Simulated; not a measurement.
# TiPd: energy and stress against strain

Aim: for TiPd, strain the cell along the Voigt pattern (1, -1, 0, 0, 0, 0).

Program: an electronic-structure code. Level of theory: DFT r2SCAN, scalar-relativistic, plane waves, PAW. These are calculated values, not measurements.

## 1. The system as given

It takes space group Pm-3m (No. 221, cubic). Conventional cell: a = 3.180 Å, b = 3.180 Å, c = 3.180 Å, α = 90.00°, β = 90.00°, γ = 90.00°. Ti (site symmetry m-3m) has 8 Pd at 2.75 Å in its first shell of neighbours. Pd (site symmetry m-3m) is surrounded by 8 Ti at 2.75 Å.

Coordinates:

```cif
data_structure
_symmetry_space_group_name_H-M 'P 1'
_symmetry_Int_Tables_number 1
_cell_length_a 3.1800
_cell_length_b 3.1800
_cell_length_c 3.1800
_cell_angle_alpha 90.000
_cell_angle_beta 90.000
_cell_angle_gamma 90.000
_cell_volume 32.16
loop_
_atom_site_label
_atom_site_type_symbol
_atom_site_fract_x
_atom_site_fract_y
_atom_site_fract_z
_atom_site_occupancy
Ti1 Ti 0.50000 0.50000 0.50000 1
Pd1 Pd 0.00000 0.00000 0.00000 1
```

The cell is taken as given, not relaxed at this level.

## 2. The reference cell

The reference gives a free energy of -9491.0503 eV, pressure -3.62 GPa, largest force 0.000 eV/Å and gap on the mesh none (metal). It was computed beforehand with the settings of the runs below.

## 3. Setting up energy and stress against strain

The cell is strained by ε times the Voigt pattern (1, -1, 0, 0, 0, 0) (xx, yy, zz, yz, xz, xy; engineering shear), with fractional coordinates fixed (clamped ions). The stress on the pattern is the sum of the stress components weighted by it, tension positive.

## 4. At ε = -0.1000

The input, input.yaml:

```yaml
crystal:
  lattice:
    - [2.862, 0.0, 0.0]
    - [0.0, 3.498, 0.0]
    - [0.0, 0.0, 3.18]
  atoms:
    - { symbol: Ti, position: [0.5, 0.5, 0.5] }
    - { symbol: Pd, position: [0.0, 0.0, 0.0] }
basis:
  ecutwfc: 500
kpoints:
  mp_grid: { grid: [16, 16, 16] }
hamiltonian:
  xc: r2scan
scf:
  occupations: { method: gaussian, width: 0.15 }
output:
  forces: true
  stress: true
  eigenvalues: true
```

Launch:

```bash
> dft run input.yaml --threads 1 --pin off --max-ram 2560MiB --backend cpu --events-out ev --progress --plain --runs-dir out
```

What it wrote (excerpt; [...] marks lines left out):

```text
Warning: RAYON_NUM_THREADS=1 ignored (pool sized by the plan → 1); use --threads N
[...]
Pseudopotentials: kind: paw
Pseudopotential: Ti, paw, valence charge 12, recommended cutoff 500 eV (meta_gga), Ti.paw
Pseudopotential: Pd, paw, valence charge 18, recommended cutoff 500 eV (meta_gga), Pd.paw
Functional definition: r2SCAN
[...]
Crystal: 2 atoms, lattice volume = 31.836 Å³
Basis set: ecut = 500 eV, 801 PW (Γ), exchange–correlation on 96×108×96 points (64 copies of the dense FFT grid, shifted against one another)
Bands: 19, of which v1, the nominal top of the filled ones, is band 15 counted from 1 (14 counted from 0)
Symmetry: 8 space group operations
Space group: Pmmm (ITA 47), of the structure as read, at distance tolerance 3.2e-5 Å
k-points: 729 of 4096
[...]
SCF iter   1: F=—  HF=-9491.101960 eV  |F-HF|=—  |Δ(HF+E_count)|=         —  Δρ=2.40e-2  dr2=2.73e-1  dr2_τ=2.84e-2  ethr=1.77e-3  ⟨swp⟩=4.9  Hψ=55284  notcnv=0
[...]
SCF iter   9: F=-9491.108128 eV  HF=-9491.108128 eV  |F-HF|=1.15e-10  |Δ(HF+E_count)|=   1.83e-8  Δρ=1.91e-6  dr2=1.19e-9  dr2_τ=8.61e-11  ethr=3.33e-10  ⟨swp⟩=4.0  Hψ=40233  notcnv=0
the search or the solves at the SCF's close seem to have found levels that the self-consistency loop had missed (the run counts 2). By its estimate they hold under 1e-12 electrons; where the run keeps them, the occupations were computed again with them
[...]
SCF converged after 9 iterations
Free energy (F): -9491.108128 eV
[...]
E sigma→0 (E₀):  -9491.092513 eV
Entropy (-TS):   -0.031231 eV (-15.616 meV/atom)
Fermi energy:    17.050948 eV
[...]
--- Forces (eV/Å), atoms counted from 1 ---
  atom   1  Ti     0.00000000     0.00000000     0.00000000
  atom   2  Pd     0.00000000     0.00000000     0.00000000
[...]
--- Stress (GPa, compression-positive) ---
       -5.067371       0.000000       0.000000
        0.000000      -1.679126       0.000000
        0.000000       0.000000      -3.431333
  P = ⅓ Tr σ = -3.3926 GPa (-33.926 kbar)
--- Band table (eV; the first three rows and the last of 729) ---
  k-point 0: bands = ["-70.5566", "-42.7752", "-35.4396", "-35.3898", "-35.3524", "-17.9796", "-17.9182", "-17.6236", "9.3737", "11.5686", "11.6756", "13.4306", "14.1041", "14.4286", "16.8900", "18.0405", "19.3475", "19.5777", "19.6281"]
[...]
```

Run time: 72 s. Hardware: 1 thread of Arm Neoverse V1, shared host; peak memory 0.75 GiB.

## 5. At ε = 0.0750

Changes to input.yaml since step 4:

```diff
@@ -2,4 +2,4 @@
   lattice:
-    - [2.862, 0.0, 0.0]
-    - [0.0, 3.498, 0.0]
+    - [3.4185, 0.0, 0.0]
+    - [0.0, 2.9415, 0.0]
     - [0.0, 0.0, 3.18]
```

Launch:

```bash
> dft run input.yaml --threads 1 --pin off --max-ram 2560MiB --backend cpu --events-out ev --progress --plain --runs-dir out
```

What it wrote (excerpt; [...] marks lines left out):

```text
[...]
SCF converged after 9 iterations
Free energy (F): -9491.084720 eV
[...]
E sigma→0 (E₀):  -9491.068136 eV
Entropy (-TS):   -0.033170 eV (-16.585 meV/atom)
Fermi energy:    17.005180 eV
[...]
--- Forces (eV/Å), atoms counted from 1 ---
  atom   1  Ti     0.00000000     0.00000000     0.00000000
  atom   2  Pd    -0.00000000    -0.00000000     0.00000000
[...]
--- Stress (GPa, compression-positive) ---
       -1.805722       0.000000       0.000000
        0.000000      -6.003161      -0.000000
        0.000000      -0.000000      -3.153813
  P = ⅓ Tr σ = -3.6542 GPa (-36.542 kbar)
--- Band table (eV; the first three rows and the last of 729) ---
  k-point 0: bands = ["-70.6025", "-42.9065", "-35.4796", "-35.4446", "-35.4189", "-18.0876", "-18.0327", "-17.8297", "9.3020", "11.5445", "11.6323", "13.4717", "13.9429", "14.2171", "17.0206", "17.8917", "19.2372", "19.3850", "19.4237"]
[...]
```

Run time: 79 s. Hardware: 1 thread of Arm Neoverse V1, shared host; peak memory 0.75 GiB.

## 6. ε = -0.0500

Changes to input.yaml since step 5:

```diff
@@ -2,4 +2,4 @@
   lattice:
-    - [3.4185, 0.0, 0.0]
-    - [0.0, 2.9415, 0.0]
+    - [3.021, 0.0, 0.0]
+    - [0.0, 3.339, 0.0]
     - [0.0, 0.0, 3.18]
```

Launch:

```bash
> dft run input.yaml --threads 1 --pin off --max-ram 2560MiB --backend cpu --events-out ev --progress --plain --runs-dir out
```

What it wrote (excerpt; [...] marks lines left out):

```text
Warning: RAYON_NUM_THREADS=1 ignored (pool sized by the plan → 1); use --threads N
[...]
Pseudopotentials: kind: paw
Pseudopotential: Ti, paw, valence charge 12, recommended cutoff 500 eV (meta_gga), Ti.paw
Pseudopotential: Pd, paw, valence charge 18, recommended cutoff 500 eV (meta_gga), Pd.paw
Functional definition: r2SCAN
[...]
Crystal: 2 atoms, lattice volume = 32.077 Å³
Basis set: ecut = 500 eV, 809 PW (Γ), exchange–correlation on 96×100×96 points (64 copies of the dense FFT grid, shifted against one another)
Bands: 19, of which v1, the nominal top of the filled ones, is band 15 counted from 1 (14 counted from 0)
Symmetry: 8 space group operations
Space group: Pmmm (ITA 47), of the structure as read, at distance tolerance 3.2e-5 Å
k-points: 729 of 4096
[...]
SCF iter   1: F=—  HF=-9491.072302 eV  |F-HF|=—  |Δ(HF+E_count)|=         —  Δρ=2.63e-2  dr2=3.46e-1  dr2_τ=3.01e-2  ethr=1.77e-3  ⟨swp⟩=4.9  Hψ=55357  notcnv=0
[...]
SCF iter   7: F=-9491.064907 eV  HF=-9491.064907 eV  |F-HF|=5.39e-8  |Δ(HF+E_count)|=   9.13e-8  Δρ=2.52e-5  dr2=6.77e-8  dr2_τ=6.47e-9  ethr=3.33e-10  ⟨swp⟩=3.0  Hψ=55116  notcnv=0
[...]
SCF converged after 7 iterations
Free energy (F): -9491.064907 eV
[...]
E sigma→0 (E₀):  -9491.047947 eV
Entropy (-TS):   -0.033920 eV (-16.960 meV/atom)
Fermi energy:    16.964389 eV
[...]
--- Forces (eV/Å), atoms counted from 1 ---
  atom   1  Ti     0.00000000     0.00000000     0.00000000
  atom   2  Pd     0.00000000     0.00000000     0.00000000
[...]
--- Stress (GPa, compression-positive) ---
       -5.116436      -0.000000      -0.000000
       -0.000000      -2.639762      -0.000000
       -0.000000      -0.000000      -3.240847
  P = ⅓ Tr σ = -3.6657 GPa (-36.657 kbar)
--- Band table (eV; the first three rows and the last of 729) ---
  k-point 0: bands = ["-70.6290", "-43.0219", "-35.5021", "-35.4788", "-35.4568", "-18.1749", "-18.1292", "-18.0107", "9.2510", "11.5340", "11.6010", "13.5379", "13.8332", "14.0384", "17.1500", "17.7370", "19.1468", "19.2295", "19.2573"]
[...]
```

It took 56 s on 1 thread of Arm Neoverse V1, shared host; peak memory 0.74 GiB.

## 7. Point ε = 0.0250

Changes to input.yaml since step 6:

```diff
@@ -2,4 +2,4 @@
   lattice:
-    - [3.021, 0.0, 0.0]
-    - [0.0, 3.339, 0.0]
+    - [3.2595, 0.0, 0.0]
+    - [0.0, 3.1005, 0.0]
     - [0.0, 0.0, 3.18]
@@ -20 +20,5 @@
   eigenvalues: true
+  write_density: true
+  write_potential: true
+  elf: true
+  volumetric_format: npy
```

Launch:

```bash
> dft run input.yaml --threads 1 --pin off --max-ram 2560MiB --backend cpu --events-out ev --progress --plain --runs-dir out
```

What it wrote (excerpt; [...] marks lines left out):

```text
Warning: RAYON_NUM_THREADS=1 ignored (pool sized by the plan → 1); use --threads N
[...]
Pseudopotentials: kind: paw
Pseudopotential: Ti, paw, valence charge 12, recommended cutoff 500 eV (meta_gga), Ti.paw
Pseudopotential: Pd, paw, valence charge 18, recommended cutoff 500 eV (meta_gga), Pd.paw
Functional definition: r2SCAN
[...]
Crystal: 2 atoms, lattice volume = 32.137 Å³
Basis set: ecut = 500 eV, 795 PW (Γ), exchange–correlation on 96×96×96 points (64 copies of the dense FFT grid, shifted against one another)
Bands: 19, of which v1, the nominal top of the filled ones, is band 15 counted from 1 (14 counted from 0)
Symmetry: 8 space group operations
Space group: Pmmm (ITA 47), of the structure as read, at distance tolerance 3.2e-5 Å
k-points: 729 of 4096
[...]
SCF iter   1: F=—  HF=-9491.066329 eV  |F-HF|=—  |Δ(HF+E_count)|=         —  Δρ=2.69e-2  dr2=3.64e-1  dr2_τ=3.06e-2  ethr=1.77e-3  ⟨swp⟩=4.9  Hψ=55443  notcnv=0
[...]
SCF iter   7: F=-9491.054326 eV  HF=-9491.054326 eV  |F-HF|=3.04e-9  |Δ(HF+E_count)|=   1.52e-8  Δρ=1.09e-5  dr2=2.04e-8  dr2_τ=2.62e-9  ethr=3.33e-10  ⟨swp⟩=8.1  Hψ=87757  notcnv=0
[...]
SCF converged after 7 iterations
Free energy (F): -9491.054326 eV
[...]
E sigma→0 (E₀):  -9491.037697 eV
Entropy (-TS):   -0.033258 eV (-16.629 meV/atom)
Fermi energy:    16.943476 eV
[...]
--- Forces (eV/Å), atoms counted from 1 ---
  atom   1  Ti    -0.00000000     0.00000000     0.00000000
  atom   2  Pd     0.00000000     0.00000000     0.00000000
[...]
--- Stress (GPa, compression-positive) ---
       -3.142900       0.000000       0.000000
        0.000000      -4.475126       0.000000
        0.000000       0.000000      -3.373911
  P = ⅓ Tr σ = -3.6640 GPa (-36.640 kbar)
--- Band table (eV; the first three rows and the last of 729) ---
  k-point 0: bands = ["-70.6481", "-43.0963", "-35.5129", "-35.4996", "-35.4900", "-18.2180", "-18.1886", "-18.1408", "9.2199", "11.5353", "11.5708", "13.6283", "13.7637", "13.8788", "17.2856", "17.5826", "19.0976", "19.1295", "19.1474"]
[...]
```

Run time: 68 s. Hardware: 1 thread of Arm Neoverse V1, shared host; peak memory 0.73 GiB.

Density in a lattice plane of the grid's cell (edges 3.26 and 3.18 Å, at 0.000 of the third edge), which holds Pd.

Values in e/Å³, 12 rows by 12 columns:
```
12.34 10.40  5.54  1.54  0.46  0.23  0.20  0.23  0.46  1.54  5.54 10.40
 7.45  5.75  2.65  0.85  0.35  0.21  0.19  0.21  0.35  0.85  2.65  5.75
 2.03  1.53  0.82  0.43  0.26  0.19  0.18  0.19  0.26  0.43  0.82  1.53
 0.57  0.50  0.37  0.27  0.21  0.18  0.17  0.18  0.21  0.27  0.37  0.50
 0.27  0.25  0.23  0.20  0.18  0.16  0.16  0.16  0.18  0.20  0.23  0.25
 0.20  0.20  0.19  0.18  0.17  0.16  0.16  0.16  0.17  0.18  0.19  0.20
 0.27  0.25  0.23  0.20  0.18  0.16  0.16  0.16  0.18  0.20  0.23  0.25
 0.57  0.50  0.37  0.27  0.21  0.18  0.17  0.18  0.21  0.27  0.37  0.50
 2.03  1.53  0.82  0.43  0.26  0.19  0.18  0.19  0.26  0.43  0.82  1.53
 7.45  5.75  2.65  0.85  0.35  0.21  0.19  0.21  0.35  0.85  2.65  5.75
12.34 10.40  5.54  1.54  0.46  0.23  0.20  0.23  0.46  1.54  5.54 10.40
13.84 12.25  7.15  2.01  0.53  0.24  0.20  0.24  0.53  2.01  7.15 12.25
```
Columns run along the first of these edges and rows up along the second, over one cell in 12 and 12 even steps from the bottom left corner. Atoms in the plane (fractional): Pd at (0.00, 0.00).

ELF in the same plane.

Ten even steps from '0' (0.22) to '9' (0.53):
```
236898620001210002689863
668997510012221001579986
999986310123332101368999
998763211234443211236789
776421112344544321112467
322111133444444433111122
000012344443334444321000
000123444432223444432100
011234444321112344443211
112334554311011345543321
011234444321112344443211
000123444432223444432100
000012344443334444321000
322111133444444433111122
776421112344544321112467
998763211234443211236789
999986310123332101368999
668997510012221001579986
236898620001210002689863
014899630001110003699841
```
Columns run along the first of these edges and rows up along the second, over one cell in 24 and 20 even steps from the bottom left corner. Atoms in the plane (fractional): Pd at (0.00, 0.00).

Both are smooth fields of the valence electrons: close to the nuclei they are not physical.

## 8. ε = 0.0875

Changes to input.yaml since step 7:

```diff
@@ -2,4 +2,4 @@
   lattice:
-    - [3.2595, 0.0, 0.0]
-    - [0.0, 3.1005, 0.0]
+    - [3.45825, 0.0, 0.0]
+    - [0.0, 2.90175, 0.0]
     - [0.0, 0.0, 3.18]
@@ -20,5 +20 @@
   eigenvalues: true
-  write_density: true
-  write_potential: true
-  elf: true
-  volumetric_format: npy
```

Launch:

```bash
> dft run input.yaml --threads 1 --pin off --max-ram 2560MiB --backend cpu --events-out ev --progress --plain --runs-dir out
```

What it wrote (excerpt; [...] marks lines left out):

```text
Warning: RAYON_NUM_THREADS=1 ignored (pool sized by the plan → 1); use --threads N
[...]
Pseudopotentials: kind: paw
Pseudopotential: Ti, paw, valence charge 12, recommended cutoff 500 eV (meta_gga), Ti.paw
Pseudopotential: Pd, paw, valence charge 18, recommended cutoff 500 eV (meta_gga), Pd.paw
Functional definition: r2SCAN
[...]
Crystal: 2 atoms, lattice volume = 31.911 Å³
Basis set: ecut = 500 eV, 805 PW (Γ), exchange–correlation on 108×96×96 points (64 copies of the dense FFT grid, shifted against one another)
Bands: 19, of which v1, the nominal top of the filled ones, is band 15 counted from 1 (14 counted from 0)
Symmetry: 8 space group operations
Space group: Pmmm (ITA 47), of the structure as read, at distance tolerance 3.2e-5 Å
k-points: 729 of 4096
[...]
SCF converged after 9 iterations
Free energy (F): -9491.096871 eV
[...]
E sigma→0 (E₀):  -9491.080864 eV
Entropy (-TS):   -0.032014 eV (-16.007 meV/atom)
Fermi energy:    17.027303 eV
[...]
--- Forces (eV/Å), atoms counted from 1 ---
  atom   1  Ti     0.00000000     0.00000000     0.00000000
  atom   2  Pd     0.00000000    -0.00000000     0.00000000
[...]
--- Stress (GPa, compression-positive) ---
       -1.657107       0.000000       0.000000
        0.000000      -5.790049      -0.000000
        0.000000      -0.000000      -3.255300
  P = ⅓ Tr σ = -3.5675 GPa (-35.675 kbar)
--- Band table (eV; the first three rows and the last of 729) ---
  k-point 0: bands = ["-70.5822", "-42.8428", "-35.4623", "-35.4199", "-35.3894", "-18.0362", "-17.9778", "-17.7296", "9.3352", "11.5548", "11.6525", "13.4478", "14.0168", "14.3186", "16.9554", "17.9667", "19.2899", "19.4767", "19.5212"]
[...]
```

Run time: 80 s. Hardware: 1 thread of Arm Neoverse V1, shared host; peak memory 0.75 GiB.

## 9. All points together

The scan, with free energies counted from the undisturbed cell:

```csv
ε,ΔE (meV/atom),stress on the pattern (GPa),pressure (GPa)
-0.1000,-28.9,3.39,-3.4
-0.0500,-7.3,2.48,-3.7
0.0000,0.0,0.00,-3.6
0.0250,-2.0,-1.33,-3.7
0.0750,-17.2,-4.20,-3.7
0.0875,-23.3,-4.13,-3.6
```

Not run, since symmetry makes them alike: 0.1000 repeats -0.1000, -0.0750 repeats 0.0750, 0.0500 repeats -0.0500, -0.0250 repeats 0.0250. Energy, pressure and gap are the same there.

## 10. Summary of results

| quantity | value |
| --- | --- |
| slope of the stress at ε = 0, from the points at -0.0500, 0 and 0.0250 | -52 GPa |

What this shows: The slope of the stress at zero strain, -52 GPa, estimates C11 + C22 − 2 C12 with clamped ions in this Cartesian frame; a negative value means that the cell is unstable against this strain. The step is wide, so higher orders mix in. The reference stands under -3.6 GPa, so this is no zero-stress constant. The undisturbed cell is not the lowest point: the energy is 28.9 meV/atom lower at ε = -0.1000; the cell was taken as given and not relaxed at this level.
